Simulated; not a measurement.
# NaFeAs (P4/nmm): electronic structure

Aim: bands, density of states, charges and moments of NaFeAs (P4/nmm) at its relaxed cell.

Program: an electronic-structure code. Level of theory: DFT PBE, scalar-relativistic, plane waves, PAW. These are calculated values, not measurements.

**What was measured.**

Neutron powder diffraction gives the crystal structure. At 295 K a stoichiometric powder is tetragonal, P4/nmm, with a = 3.9494 ± 0.0002 Å, c = 7.0396 ± 0.0008 Å and an Fe–As bond of 2.4366 ± 0.0005 Å [1]. A polycrystalline sample about 1.5% deficient in sodium, still tetragonal at 70 K, has a = 3.94481 ± 0.00003 Å, c = 6.99680 ± 0.00008 Å and Fe–As = 2.4282 ± 0.0004 Å [2].

At 2.5 K the stoichiometric powder was again refined as tetragonal, with no sign of a structural transition, giving a = 3.94729 ± 0.00002 Å, c = 6.99112 ± 0.00006 Å and Fe–As = 2.4281 ± 0.0002 Å [1]. The sodium-deficient sample, however, is orthorhombic (Cmma) at 5 K, its in-plane axes differing by about 0.4% [2]. The 2.5 K values therefore probably belong to the orthorhombic phase, as an average over its distortion, and their assignment to the tetragonal phase is doubtful. Their a exceeds the 70 K value by 0.0025 Å, far beyond the quoted errors; sodium content or instrument calibration may be the cause.

In the stoichiometric powder, c shrinks by 0.0485 Å (about 0.7%) between 295 K and 2.5 K, but a by only 0.0021 Å. Thermal expansion thus matters mainly for c when a static calculation is compared with the room-temperature cell. Zero-point motion leaves even the cold cell slightly larger than the static one.

Muon-spin rotation shows oscillations at all temperatures below about 40 K, from which antiferromagnetic order is concluded in no less than 90% of the stoichiometric sample [1]. Neutron diffraction on that material found no magnetic reflections at 2.5 K [1], whereas single-crystal neutron scans on sodium-deficient material show a magnetic peak at 5 K that is gone at 70 K [2]. The latter result supports the muon evidence.

DC magnetic susceptibility, measured in 50 Oe on the stoichiometric powder, shows diamagnetism setting in near 9 K [1]. The transition is broad, and the signal at 2 K corresponds to a superconducting fraction of only about 10% [1], so this onset does not establish bulk superconductivity.

Soft X-ray emission at the Fe L₃ edge places the Fermi level at 706.8 eV on the photon-energy scale, read from the second derivative of the non-resonant spectrum [3]. Aligning the density of states with the fitted components puts it about 0.8 eV lower [3], which is a fairer measure of the uncertainty than the last digit. A Kohn–Sham Fe 2p₃/₂ eigenvalue from a semilocal functional lies closer to the Fermi level than the measured energy.

Sources

[1] "Structure, antiferromagnetism and superconductivity of the layered iron arsenide NaFeAs" (2008, arXiv:0810.3214)
[2] "Structural and magnetic phase transitions in Na$_{1-\delta}$FeAs" (2009, arXiv:0905.0525)
[3] "The electronic structure of LiFeAs and NaFeAs probed by resonant inelastic x-ray scattering spectra" (2009, arXiv:0903.4901)

Compared below:

From “Structure, antiferromagnetism and superconductivity of the layered iron arsenide NaFeAs”, 2008, arxiv:0810.3214, for a powder of NaFeAs at 2.5 K: lattice constant a 3.94729 ± 0.00002 Å; lattice constant c 6.99112 ± 0.00006 Å.

The runs below are set against these values where they give the same quantity.

## (1) The system as given

Symmetry: P4/nmm, No. 129, tetragonal system. Conventional cell: a = 3.948 Å, b = 3.948 Å, c = 6.999 Å, α = 90.00°, β = 90.00°, γ = 90.00°. Na (site symmetry 4mm) has 5 As at 3.00 to 3.21 Å and 4 Fe at 3.14 Å as nearest neighbours. Fe (site symmetry -4m2) has 4 As at 2.39 Å as nearest neighbours. Around As (site symmetry 4mm) lie 4 Fe at 2.39 Å and 5 Na at 3.00 to 3.21 Å.

As a file:

```
Na Fe As
1.0
     3.94827    0.00000    0.00000
     0.00000    3.94827    0.00000
     0.00000    0.00000    6.99901
Na Fe As
2 2 2
Direct
  0.00000 0.50000 0.34892
  0.50000 0.00000 0.65108
  0.00000 0.00000 0.00000
  0.50000 0.50000 0.00000
  0.50000 0.00000 0.19267
  0.00000 0.50000 0.80733
```

The moments start at Fe 1.94, -1.94 μB.

## (2) Bands and density of states at the final cell

File input.yaml:

```yaml
crystal:
  lattice:
    - [3.9482706988, 0.0, 0.0]
    - [0.0, 3.9482706988, 0.0]
    - [0.0, 0.0, 6.9990115866]
  atoms:
    - { symbol: Na, position: [0.0, 0.5, 0.3489239709] }
    - { symbol: Na, position: [0.5, 0.0, 0.6510760291] }
    - { symbol: Fe, position: [0.0, 0.0, 0.0], spin: 1.94 }
    - { symbol: Fe, position: [0.5, 0.5, 0.0], spin: -1.94 }
    - { symbol: As, position: [0.5, 0.0, 0.1926682803] }
    - { symbol: As, position: [0.0, 0.5, 0.8073317197] }
basis:
  ecutwfc: 420
  ecutrho_ratio: 4
kpoints:
  mp_grid: { grid: [10, 10, 6] }
  band_path:
    path:
      - [[0.0, 0.0, 0.0], [0.0, 0.5, 0.0], [0.5, 0.5, 0.0], [0.0, 0.0, 0.0], [0.0, 0.0, 0.5], [0.0, 0.5, 0.5], [0.5, 0.5, 0.5], [0.0, 0.0, 0.5]]
      - [[0.0, 0.5, 0.0], [0.0, 0.5, 0.5]]
      - [[0.5, 0.5, 0.0], [0.5, 0.5, 0.5]]
    npoints: 14
hamiltonian:
  xc: pbe
scf:
  occupations: { method: gaussian, width: 0.05 }
  lower_state_search: "off"
  n_extra_bands: 28
output:
  forces: true
  stress: true
  eigenvalues: true
  populations: true
  dos: { projected: true, de: 0.02, nscf_kmesh: { grid: [15, 15, 9] } }
  bader: true
magnetization:
  spin_polarized: true
checkpoint:
  read: start.run
  write: ck
  compress: false
  write_wavefunctions: false
  write_every: 100000
```

It reads its starting density from start.run, saved by an earlier run on this cell.

Launch:

```sh
dft run input.yaml --threads 4 --pin off --max-ram 10240MiB --backend cpu --events-out ev --progress --plain --runs-dir out
```

Log:

```text
Warning: checkpoint.read: spin seed differs: saved 222b5991fd03…, current bdd8e1f20112…; the loaded state replaces the seed-built initial guess (but the starting_ns of a DFT+U solve that opens without the state's occupation matrices), so the run may converge into the producing seed's basin, or, where the symmetry group that follows from this deck's starting moments and starting_ns does not hold the saved magnetisation, lose that magnetisation at its first build. Where atoms have moved since the state was saved, this difference can also decide whether moments are moved with them. A self-consistent run of this deck without the state starts from its starting moments and, under a DFT+U term, its starting_ns
Warning: RAYON_NUM_THREADS=4 ignored (pool sized by the plan → 4); use --threads N
scf.n_extra_bands = 28 over 40 filled bands (N_el = 80.0): the run solves 68 bands
Engine: dft, aarch64-unknown-linux-gnu
Pseudopotentials: kind: paw
Pseudopotential: Na, paw, valence charge 9, recommended cutoff 420 eV (normal), Na.paw
Pseudopotential: Fe, paw, valence charge 16, recommended cutoff 420 eV (normal), Fe.paw
Pseudopotential: As, paw, valence charge 15, recommended cutoff 420 eV (normal), As.paw
Functional definition: PBE
  parameter kappa = 0.804
  parameter beta = 0.06672455060314922
  exchange = pbe_x(kappa = kappa, mu = beta*pi^2/3)
  correlation = pbe_c(beta = beta)
Crystal: 6 atoms, lattice volume = 109.106 Å³
Basis set: ecut = 420 eV, 2151 PW (Γ), exchange–correlation on 54×54×96 points (8 copies of the dense FFT grid, shifted against one another)
Bands: 68, of which v1, the nominal top of the filled ones, is band 40 counted from 1 (39 counted from 0)
Symmetry: 8 space group operations
Space group: P-4m2 (ITA 115), of the structure as read, at distance tolerance 4.8e-5 Å
Magnetic group: BNS 129.418 (UNI 1078), of the structure as read, at distance tolerance 4.8e-5 Å
k-points: 84 of 600 (time reversal used)
Non-local potential: Na, projectors of the file, l = 0: 3, l = 1: 2, l = 2: 1
Non-local potential: Fe, projectors of the file, l = 0: 3, l = 1: 2, l = 2: 3, l = 3: 1
Non-local potential: As, projectors of the file, l = 0: 2, l = 1: 2, l = 2: 3, l = 3: 1
PAW form: soft (Blöchl's): semilocal exchange-correlation on the pseudo side does not see the compensation charge
PAW one-centre angular grid: Na, 110 points (default); XC on 64 Gauss nodes
PAW one-centre angular grid: Fe, 590 points (default); XC on 64 Gauss nodes
PAW one-centre angular grid: As, 590 points (default); XC on 64 Gauss nodes
Initial density: read from a saved state, or passed on in memory by an earlier SCF of this step, an earlier step, the calling program or the single point that the run made first
Stability of the state it starts from, as read at its close in the collinear treatment: not read negative (Ritz values of 1 − χ₀K, real part plus size of imaginary part, from 0.80 to 2.4, by its mixing steps under the symmetry group of the SCF that read it); its run was given moments
Starting moments: Σ|m| = 3.88 μB on 2 of 6 sites; this step starts from the density that it was given
Initial wavefunctions: pseudopotential atomic-orbital guess
Functional: x = pbe(κ = 0.804, μ = 0.2195149727645171), c = pbe(β = 0.06672455060314922)
iter 1 solved again at ethr=9.98e-8 eV; its pass at ethr=3.10e-3 eV (dr2=7.98e-5 eV) is discarded
SCF iter   1: F=—  HF=-21647.847252 eV  |F-HF|=—  |Δ(HF+E_count)|=         —  Δρ=2.32e-7 (↑2.29e-7 ↓2.32e-7)  dr2=1.21e-10  dr2_m=4.30e-12  M=-0.000 μB ∫|m|=3.981 μB  β_m=0.30  ethr=9.98e-8  ⟨swp⟩=5.2  Hψ=80262  notcnv=0  defer=4
eigensolver tolerance schedule: the retry pair's looser diagonalisation over-reported the residual by 658288.56 of it (diagonalisation noise at an unbounded share of the residual, at the tolerance the schedule requests for it); recorded, not acted on — ethr = c·dr2/N_el stays at c = 1.0e-1
preconditioner: auto → Kerker (q_TF=auto, 2.591 Å⁻¹)  [metal: Δε(μ)=0.004 eV  Ē_g=12.960 eV  σ=0.050 eV  W_gap=0.04  n_scr=36 (ndim 8)  ℏωp=18.8 eV  f_vac=0.116  D(μ)=3.99/eV (n_scr^D=36)]
spin=Collinear: Kerker preconditioning applied to the charge; magnetization (m = ρ↑ − ρ↓) channel mixes plain (no charge-response kernel on spin).
SCF iter   2: F=-21647.847250 eV  HF=-21647.847250 eV  |F-HF|=2.04e-10  |Δ(HF+E_count)|=   1.83e-6  Δρ=3.02e-7 (↑1.53e-7 ↓3.02e-7)  dr2=2.15e-10  dr2_m=1.17e-11  M=0.000 μB ∫|m|=3.981 μB  ethr=1.00e-12  ⟨swp⟩=8.7  Hψ=47356  notcnv=0
SCF 1 converged in 2 iterations: F = -21647.847250 eV  dr2 = 2.15e-10
NSCF: frozen V_eff on 129 k-points
NSCF: frozen V_eff on 180 k-points
SCF converged after 2 iterations
Magnetization: 0.0000 μB (40.0000 up, 40.0000 down)
Absolute magnetization: 3.9846 μB (∫|ρ↑−ρ↓|, with the PAW one-centre terms)
Spin contamination: 1.4292 ħ² per cell (⟨S²⟩ above its minimum at these occupations)
Per-site moments (μB) at R_I (Å): [(-7.685979459588493e-9, 1.236843890536815), (-7.685979352127462e-9, 1.236843890536815), (1.7613376902159166, 0.986179494136835), (-1.7613345900512116, 0.986179494136835), (-7.922588824319704e-8, 0.986179494136835), (-7.922588819817502e-8, 0.9861794941368351)]
Free energy (F): -21647.847250 eV
Harris-Foulkes:  -21647.847250 eV  (|F-HF|=2.04e-10)
Internal energy: -21647.842267 eV  (E = F + TS)
E sigma→0 (E₀):  -21647.844759 eV
Entropy (-TS):   -0.004983 eV (-0.831 meV/atom)
Fermi energy:    9.712127 eV
--- Per-component energies (eV) ---
  E_band       = -1514.302406
  E_kinetic    = 1154.789283
  E_local      = -13950.484395  (includes V_loc(G=0)·N_el)
  E_nonlocal   = -669.198291
  E_hartree    = 6366.988206
  E_xc         = -473.233878
  E_vxc        = -563.885740  (∫ρ·V_xc dr)
  E_paw        = -6932.991583  (= ΣΔE_a)
  E_vpaw       = -219.501718  (= ΣTr[D̂ρ^β])
  E_aug_tail   = 0.001614  (compensation charges beyond the density's cutoff)
  E_ewald      = -7143.713223
  E_smearing   = -0.004983  (= −TS)
  E_closure    = -0.000000  (closes the sum)
  Σ components = -21647.847250   (vs F -21647.847250, Δ=0.00e0)
--- Forces (eV/Å), atoms counted from 1 ---
  atom   1  Na     0.00000000     0.00000000     0.00116184
  atom   2  Na    -0.00000000    -0.00000000    -0.00116184
  atom   3  Fe     0.00000000    -0.00000000    -0.00000000
  atom   4  Fe    -0.00000000     0.00000000     0.00000000
  atom   5  As     0.00000000     0.00000000     0.00344993
  atom   6  As     0.00000000    -0.00000000    -0.00344993
  max |Σ_I F_I| component: 5.42e-19 eV/Å
--- Stress (GPa, compression-positive) ---
        0.043201      -0.000000      -0.000000
       -0.000000       0.043201      -0.000000
       -0.000000      -0.000000       0.028533
  P = ⅓ Tr σ = 0.0383 GPa (0.383 kbar)
--- Band table (eV; the first three rows and the last of 168) ---
  k-point 0 ↑: bands = ["-77.9806", "-75.9783", "-44.1854", "-44.1854", "-43.8106", "-42.7524", "-42.7492", "-42.1557", "-42.1557", "-41.9969", "-25.6140", "-25.6121", "-25.6051", "-25.6051", "-25.6024", "-25.6015", "-25.5962", "-25.5962", "-25.5854", "-25.5854", "-14.6915", "-14.6915", "-14.6734", "-14.6727", "-14.6727", "-14.6518", "-2.4986", "-1.2128", "4.6872", "5.6256", "6.3289", "6.3289", "7.0997", "7.3352", "7.3352", "8.2804", "9.3898", "9.4306", "9.6821", "9.6821", "10.3357", "11.1045", "11.1777", "12.4340", "12.4340", "13.6807", "13.9989", "14.7283", "15.7250", "15.7250", "15.9301", "18.0282", "18.8924", "19.9607", "19.9607", "20.2786", "20.5445", "20.5445", "21.0720", "21.5830", "21.8230", "23.8600", "23.8600", "24.5250", "24.5250", "24.7963", "25.2709", "25.8584"]
  k-point 1 ↑: bands = ["-77.9806", "-75.9783", "-44.1854", "-44.1854", "-43.8106", "-42.7524", "-42.7492", "-42.1557", "-42.1557", "-41.9969", "-25.6140", "-25.6121", "-25.6051", "-25.6051", "-25.6024", "-25.6015", "-25.5962", "-25.5962", "-25.5855", "-25.5854", "-14.6915", "-14.6915", "-14.6732", "-14.6727", "-14.6727", "-14.6520", "-2.4819", "-1.2406", "4.7626", "5.5833", "6.3255", "6.3255", "7.0997", "7.3430", "7.3430", "8.3138", "9.2234", "9.5495", "9.6841", "9.6841", "10.3357", "10.4705", "11.9648", "12.3709", "12.3709", "13.6702", "13.9746", "14.6598", "15.6537", "15.9545", "15.9545", "18.3214", "19.2713", "19.3846", "19.3846", "19.7707", "20.8221", "20.8221", "21.0315", "21.6125", "22.4253", "23.7125", "23.7125", "23.9291", "24.7623", "24.7623", "25.2749", "26.0038"]
  k-point 2 ↑: bands = ["-77.9806", "-75.9783", "-44.1854", "-44.1854", "-43.8106", "-42.7524", "-42.7492", "-42.1557", "-42.1557", "-41.9969", "-25.6140", "-25.6121", "-25.6051", "-25.6051", "-25.6024", "-25.6015", "-25.5962", "-25.5962", "-25.5855", "-25.5854", "-14.6915", "-14.6915", "-14.6728", "-14.6727", "-14.6727", "-14.6525", "-2.4465", "-1.2980", "4.9558", "5.4560", "6.3186", "6.3186", "7.0998", "7.3585", "7.3585", "8.4148", "8.9714", "9.6720", "9.6882", "9.6882", "10.0520", "10.3357", "12.2553", "12.2553", "12.7755", "13.6176", "13.8986", "14.5729", "15.1857", "16.5612", "16.5612", "18.4350", "18.4350", "18.7221", "19.0362", "20.6146", "20.9622", "21.0785", "21.0785", "21.6599", "22.5858", "22.8219", "23.3061", "23.3061", "24.8380", "25.6716", "25.6716", "25.9824"]
  k-point 83 ↓: bands = ["-77.9805", "-75.9782", "-44.1868", "-44.1868", "-43.8102", "-42.7502", "-42.7502", "-42.1566", "-42.1566", "-41.9966", "-25.6109", "-25.6109", "-25.6077", "-25.6053", "-25.6025", "-25.6025", "-25.5985", "-25.5963", "-25.5845", "-25.5845", "-14.7073", "-14.7063", "-14.6808", "-14.6797", "-14.6594", "-14.6594", "-0.9321", "-0.9321", "4.5238", "4.6079", "6.4158", "6.5935", "7.2041", "7.2041", "7.6381", "7.6381", "7.7689", "8.0629", "8.1965", "9.5964", "9.5964", "9.7446", "10.4913", "10.8148", "13.6081", "13.7252", "14.6813", "14.6813", "15.2527", "15.2527", "15.7834", "15.9022", "22.1581", "22.2658", "22.4387", "22.6926", "23.5772", "23.5772", "23.9518", "23.9518", "24.4491", "24.4491", "24.9949", "25.1305", "25.8304", "25.8304", "27.3507", "27.3507"]
--- Löwdin populations: 6 sites ---
  site symbol       q [e]    m [muB]
     0     Na      8.4204    -0.0000
     1     Na      8.4204    -0.0000
     2     Fe     15.5954     1.8379
     3     Fe     15.5954    -1.8379
     4     As     15.7181    -0.0000
     5     As     15.7181    -0.0000
  spilling = 0.006650 (of n_electrons = 80.000000)
--- Bader charges: 6 sites ---
  site symbol  charge [e]  shift [e]    m [muB]
     0     Na      0.7867     0.0000     0.0000
     1     Na      0.7867     0.0000     0.0000
     2     Fe      0.2453     0.0027     1.8713
     3     Fe      0.2453     0.0027    -1.8713
     4     As     -1.0320     0.0027     0.0000
     5     As     -1.0320     0.0027     0.0000
  estimated error of the sums over rays = 4.3e-4 e
```

It took 4.2 min on 4 threads of Arm Neoverse N1, shared host; peak memory 1.7 GiB.

In short: volume 18.184 Å³/atom, pressure 0.04 GPa, metallic, moments in the atoms' spheres Fe 1.76, -1.76 μB.

Band energies at the corners of the path (eV from the Fermi level), the three nearest on each side:

```csv
point,filled,empty
Γ ↑,-0.28 -0.03 -0.03,0.62 1.39 1.47
X ↑,-1.15 -0.93 -0.16,0.59 0.67 1.78
M ↑,-1.37 -0.16 -0.16,0.15 0.76 0.87
Z ↑,-0.92 -0.02 -0.02,0.06 0.16 0.62
R ↑,-1.15 -0.79 -0.22,1.14 1.43 1.79
A ↑,-1.52 -0.12 -0.12,0.03 0.78 1.10
Γ ↓,-0.28 -0.03 -0.03,0.62 1.39 1.47
X ↓,-1.15 -0.93 -0.16,0.59 0.67 1.78
M ↓,-1.37 -0.16 -0.16,0.15 0.76 0.87
Z ↓,-0.92 -0.02 -0.02,0.06 0.16 0.62
R ↓,-1.15 -0.79 -0.22,1.14 1.43 1.79
A ↓,-1.52 -0.12 -0.12,0.03 0.78 1.10
```

Bands that cross the Fermi level on the path (counted from 0), with the number of crossings: 39 ↑: 3, 40 ↑: 4, 39 ↓: 3, 40 ↓: 4.

Counts of states by energy window, in eV from the Fermi level:

```
from  to    up  down  Fe 3d  As 4p  Na 3s
  -7  -6  0.00  0.00   0.00   0.00   0.00
  -6  -5  0.13  0.13   0.05   0.14   0.00
  -5  -4  1.86  1.86   0.72   2.12   0.23
  -4  -3  2.73  2.73   2.28   2.86   0.14
  -3  -2  1.87  1.87   2.03   1.51   0.05
  -2  -1  2.71  2.71   4.49   0.61   0.07
  -1   0  2.63  2.63   4.23   0.66   0.12
   0   1  2.00  2.00   2.77   0.63   0.20
   1   2  1.70  1.70   1.94   0.99   0.13
   2   3  0.85  0.85   0.40   0.50   0.38
   3   4  1.00  1.00   0.17   0.32   0.62
   4   5  0.94  0.94   0.14   0.13   0.48
   5   6  1.68  1.68   0.19   0.29   0.54
```

The projection uses the shells of the potentials' files: it has no valence p orbitals on Na, Fe, so such weight is missing from the shares.

Spin moments on the atoms, as numbers (put along z; the direction is arbitrary without spin–orbit coupling):

```csv
atom,x (μB),y (μB),z (μB)
Fe3,0.00,0.00,1.76
Fe4,0.00,0.00,-1.76
```

## (3) Outcome

| quantity | value |
| --- | --- |
| pressure | 0.04 GPa |
| gap | none (metal) |
| states at the Fermi level | about 3 per eV per cell |
| spin moments in spheres | Fe 1.76, -1.76 μB |
| Bader charges | Na +0.79; Fe +0.25; As -1.03 e |

Only this one magnetic order is considered here. It comes out metallic; the largest share of the states at the Fermi level is Fe 3d (91 % of the projected weight). Na gives up the most charge, +0.79 e by Bader's partition. Measured lattice constant a of NaFeAs: 3.94729 Å (2.5 K; powder; “Structure, antiferromagnetism and superconductivity of the layered iron arsenide NaFeAs”, 2008, arxiv:0810.3214). This calculation gives 3.948 Å (0.0 %). 3 values of this kind are on record (3.94481 to 3.9494 Å); this one was drawn at random among those near their median, those with a stated uncertainty first. The calculation is for 0 K without zero-point motion. A measured lattice constant c of NaFeAs is 6.99112 Å (2.5 K; powder; “Structure, antiferromagnetism and superconductivity of the layered iron arsenide NaFeAs”, 2008, arxiv:0810.3214); the calculated 6.999 Å misses it by +0.1 %. 3 values of this kind are on record (6.99112 to 7.0396 Å); this one was drawn at random among those near their median, those with a stated uncertainty first.
